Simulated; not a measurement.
# ZrH₂ (singlet): correlated methods under varied settings at angle H2–Zr1–H3 = 158.2°

Aim: run ZrH₂ (singlet) at one geometry under a spread of methods and options, and see what each costs and gives.

Program: an electronic-structure code, Gaussian basis. Level of theory: the settings change from run to run. These are calculated values, not measurements.

21 further runs of the same task are left out: 14 for a known fault of the program, 5 that didn't finish, 2 set aside as unsound or not needed.

## 1. The geometry

The geometry derives from a PBE0/def2-TZVP stationary point (not a proven minimum). One angle is set to the value named; bond lengths are kept. No spin-orbit coupling is included. Elements past krypton take def2 core potentials.

3 atoms, charge 0, spin multiplicity 1.

Atoms are counted from 1 here; the program's logs count them from 0.

Bond lengths: Zr1–H2 1.929 Å, Zr1–H3 1.929 Å. Angles: H2–Zr1–H3 158.2°.

## 2. CCSDT(Q)/B on RHF/def2-SVP

in.yaml

```yaml
crystal:
  periodic: [false, false, false]
  atoms:
    - {symbol: Zr, position_ang: [-0.007886, 0.000000, 0.000000]}
    - {symbol: H, position_ang: [0.356842, 0.000000, -1.894002]}
    - {symbol: H, position_ang: [0.356842, 0.000000, 1.894002]}
basis:
  gaussian: {orbitals: def2-SVP}
magnetization: {spin_polarized: false}
correlation: {method: ccsdt_q_b, electrons: outside_noble_gas, diis_vectors: 4}
```

Command:

```console
$ dft run in.yaml --threads 1 --pin off --events-out ev --progress --plain --max-ram 2393MiB
```

Output, shortened:

```text
Functional definition: HF
  name "HF"
  cite "Fock, Z. Phys. 61, 126 (1930) doi:10.1007/BF01340294"
  parent pbe
[...]
733 factors; integrals over basis functions are off by at most 1.5e-7 eV
[...]
mean field -1293.57843888 eV, -47.5381308097 hartree, gradient 2.2e-6 eV, S^2 0.000000; 14 other end points of the search recorded, 0 dependent functions left out; unrestricted orbitals would lower it
determinant -1293.57843888 eV, -47.5381308097 hartree, with singles and doubles -1296.52173863 eV, -47.6462950805 hartree
determinant -1293.16019218 eV, -47.5227605270 hartree, with singles and doubles -1295.78620769 eV, -47.6192648173 hartree
determinant -1293.15873553 eV, -47.5227069962 hartree, with singles and doubles -1295.78538379 eV, -47.6192345393 hartree
determinant -1291.94146464 eV, -47.4779731161 hartree, with singles and doubles -1294.64610549 eV, -47.5773668343 hartree
determinant -1291.67661325 eV, -47.4682400071 hartree, with singles and doubles -1294.34504529 eV, -47.5663030757 hartree
4 core orbitals not correlated: weight in the atoms' cores, before any rotation towards them, 0.999 or more for the frozen orbitals, at most 0.000 for the correlated occupied ones
reference -1293.57843888 eV, -47.5381308097 hartree; 3, 3 occupied and 34, 34 virtual orbitals, 733 factors
second order -2.08608219 eV of doubles, -0.00000000 eV of singles
cycle   1  -2.53200037 eV  change   -4.5e-1 eV  update   8.0e-2
[...]
cycle  36  -3.15414850 eV  change   -7.6e-8 eV  update   1.5e-7
perturbative correction -0.00696716 eV, -0.0002560383 hartree
Total energy: -1296.73955453 eV, -47.6542996674 hartree
```

It took 14 s on 1 thread of Intel Xeon at 2.50GHz, shared host.

From the report: correlation -3.1611 eV; T1 0.025; largest double amplitude 0.33.

## 3. BCCD on RHF/def2-SVP

in.yaml, as its differences from that of step 2:

```diff
@@ -9,2 +9,3 @@
 magnetization: {spin_polarized: false}
-correlation: {method: ccsdt_q_b, electrons: outside_noble_gas, diis_vectors: 4}
+correlation: {method: bccd, electrons: outside_noble_gas}
+scf: {lower_state_search: full}
```

Launched as before.

Output, shortened:

```text
Functional definition: HF
  name "HF"
  cite "Fock, Z. Phys. 61, 126 (1930) doi:10.1007/BF01340294"
  parent pbe
[...]
436 factors; integrals over basis functions are off by at most 1.2e-3 eV
[...]
mean field -1293.57843666 eV, -47.5381307284 hartree, gradient 1.7e-6 eV, S^2 0.000000; 17 other end points of the search recorded, 0 dependent functions left out; unrestricted orbitals would lower it
determinant -1293.57843666 eV, -47.5381307284 hartree, with singles and doubles -1296.52173629 eV, -47.6462949947 hartree
determinant -1293.16018242 eV, -47.5227601685 hartree, with singles and doubles -1295.78620418 eV, -47.6192646883 hartree
determinant -1293.15872496 eV, -47.5227066077 hartree, with singles and doubles -1295.78537891 eV, -47.6192343601 hartree
determinant -1291.94145701 eV, -47.4779728357 hartree, with singles and doubles -1294.64610537 eV, -47.5773668299 hartree
determinant -1291.67660674 eV, -47.4682397678 hartree, with singles and doubles -1294.34504488 eV, -47.5663030609 hartree
4 core orbitals not correlated: weight in the atoms' cores, before any rotation towards them, 0.999 or more for the frozen orbitals, at most 0.000 for the correlated occupied ones
reference -1293.57843666 eV, -47.5381307284 hartree; 3, 3 occupied and 34, 34 virtual orbitals, 436 factors
second order -2.08606729 eV of doubles, -0.00000000 eV of singles
cycle   1  -2.93936744 eV  change    3.9e-3 eV  update   8.1e-3
[...]
cycle  15  -2.95424924 eV  change    1.4e-6 eV  update   3.5e-6
Total energy: -1296.53268590 eV, -47.6466973856 hartree
```

It took 6 s on 1 thread of Intel Xeon at 2.50GHz, shared host.

From the report: correlation -2.9542 eV; largest double amplitude 0.27.

## 4. CASSCF(2,6)/def2-SVP

in.yaml, as its differences from that of step 3:

```diff
@@ -8,4 +8,3 @@
   gaussian: {orbitals: def2-SVP}
-magnetization: {spin_polarized: false}
-correlation: {method: bccd, electrons: outside_noble_gas}
-scf: {lower_state_search: full}
+correlation: {active_space: {window: {electrons: 2, orbitals: 6}}}
+output: {forces: true}
```

Same command.

Output, shortened:

```text
Functional definition: HF
  name "HF"
  cite "Fock, Z. Phys. 61, 126 (1930) doi:10.1007/BF01340294"
  parent pbe
[...]
436 factors; integrals over basis functions are off by at most 1.2e-3 eV
[...]
mean field -1293.57843666 eV, -47.5381307284 hartree, gradient 1.7e-6 eV, S^2 0.000000; 12 other end points of the search recorded, 0 dependent functions left out
reference -1293.57843666 eV, -47.5381307284 hartree; 7, 7 occupied and 34, 34 virtual orbitals, 436 factors
state -1294.54489475 eV, -47.5736474079 hartree
[...]
Total energy: -1294.54489475 eV, -47.5736474079 hartree
Atom 0 at    -0.007886     0.000000     0.000000 Å, force    -0.644188    -0.000000     0.000000 eV/Å
Atom 1 at     0.356842     0.000000    -1.894002 Å, force     0.322094    -0.000000     0.002941 eV/Å
Atom 2 at     0.356842     0.000000     1.894002 Å, force     0.322094     0.000000    -0.002941 eV/Å
Dipole moment:    -0.227865    -0.000000    -0.000000 e Å
```

Run time: 11 s. Hardware: 1 thread of Intel Xeon at 2.50GHz, shared host.

From the report: 36 determinants; active occupations 1.52, 0.23, 0.23, 0.01, 0.01, 0.00.

## 5. All runs side by side

Where basis and cores are those of an earlier FCI/def2-SVP run (-1296.7369 eV), and the state is the same kind, the miss against it is given.

```csv
level,correlated,functions,energy (eV),from FCI (meV),time
CCSDT(Q)/B on RHF/def2-SVP,outside noble gas,41,-1296.7396,-2.7,14 s
BCCD on RHF/def2-SVP,outside noble gas,41,-1296.5327,204.2,6 s
"CASSCF(2,6)/def2-SVP",,41,-1294.5449,2192.0,11 s
```

## 6. What came out

```
quantity                             value
    runs                                 3
quickest         BCCD on RHF/def2-SVP, 6 s
 slowest  CCSDT(Q)/B on RHF/def2-SVP, 14 s
```

Total energies in different bases, with other cores or another treatment of relativity can't be set against each other. CCSDT(Q)/B on RHF/def2-SVP took 2 times as long as BCCD on RHF/def2-SVP; the jobs differ in more than the method. Among the correlated runs with a miss given, it spans -3 to +204 meV. Hartree-Fock, CASSCF and CASCI lack dynamic correlation by design.
